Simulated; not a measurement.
# AlP: the cost of one run

Computed with an electronic-structure code (DFT PBE, scalar-relativistic, plane waves, PAW, unless a step's input says otherwise).

1 further run of the same task is left out (set aside as unsound or not needed).

### Step 1. The structure to begin with

It takes space group P6_3/mmc (No. 194, hexagonal). The conventional cell has a = 2.512 Å, b = 2.512 Å, c = 8.343 Å, α = 90.00°, β = 90.00°, γ = 120.00°. B (site symmetry -6m2) is surrounded by 3 N at 1.45 Å. N (site symmetry -6m2) has 3 B at 1.45 Å as nearest neighbours.

Coordinates:

```cif
data_structure
_symmetry_space_group_name_H-M 'P6_3/mmc'
_symmetry_Int_Tables_number 194
_cell_length_a 2.5122
_cell_length_b 2.5122
_cell_length_c 8.3432
_cell_angle_alpha 90.000
_cell_angle_beta 90.000
_cell_angle_gamma 120.000
_cell_volume 45.60
loop_
_atom_site_label
_atom_site_type_symbol
_atom_site_symmetry_multiplicity
_atom_site_Wyckoff_symbol
_atom_site_fract_x
_atom_site_fract_y
_atom_site_fract_z
_atom_site_occupancy
B1 B 2 c 0.33333 0.66667 0.25000 1
N1 N 2 d 0.33333 0.66667 0.75000 1
```

It goes back to an entry of the Materials Project.

It is the result of an earlier relaxation at this level (volume 11.40 Å³/atom; gap on the mesh: 4.40 eV).

### Step 2. Swap B → Al, N → P

AlP starts from the relaxed positions of BN, with all lengths scaled by 1.276, a guess from tabulated radii.

### Step 3. Quick check of gap, pressure and forces (AlP)

Input file input.yaml:

```yaml
crystal:
  lattice:
    - [3.2054108156, 0.0, 0.0]
    - [-1.6027054078, 2.7759671958, 0.0]
    - [0.0, 0.0, 10.6454373289]
  atoms:
    - { symbol: Al, position: [0.3333333333, 0.6666666667, 0.25] }
    - { symbol: Al, position: [0.6666666667, 0.3333333333, 0.75] }
    - { symbol: P, position: [0.3333333333, 0.6666666667, 0.75] }
    - { symbol: P, position: [0.6666666667, 0.3333333333, 0.25] }
basis:
  ecutwfc: 420
kpoints:
  mp_grid: { grid: [6, 6, 2] }
hamiltonian:
  xc: pbe
scf:
  occupations: { method: gaussian, width: 0.1 }
output:
  forces: true
  stress: true
  eigenvalues: true
```

The run is started by

```sh
$ dft run input.yaml --threads 1 --pin off --max-ram 2560MiB --backend cpu --events-out ev --progress --plain --runs-dir out
```

What time and memory should one allow on 1 thread of Intel Xeon at 2.50GHz (Skylake/Cascade Lake), shared host?

About 2.6 s, with a peak of 0.34 GiB.
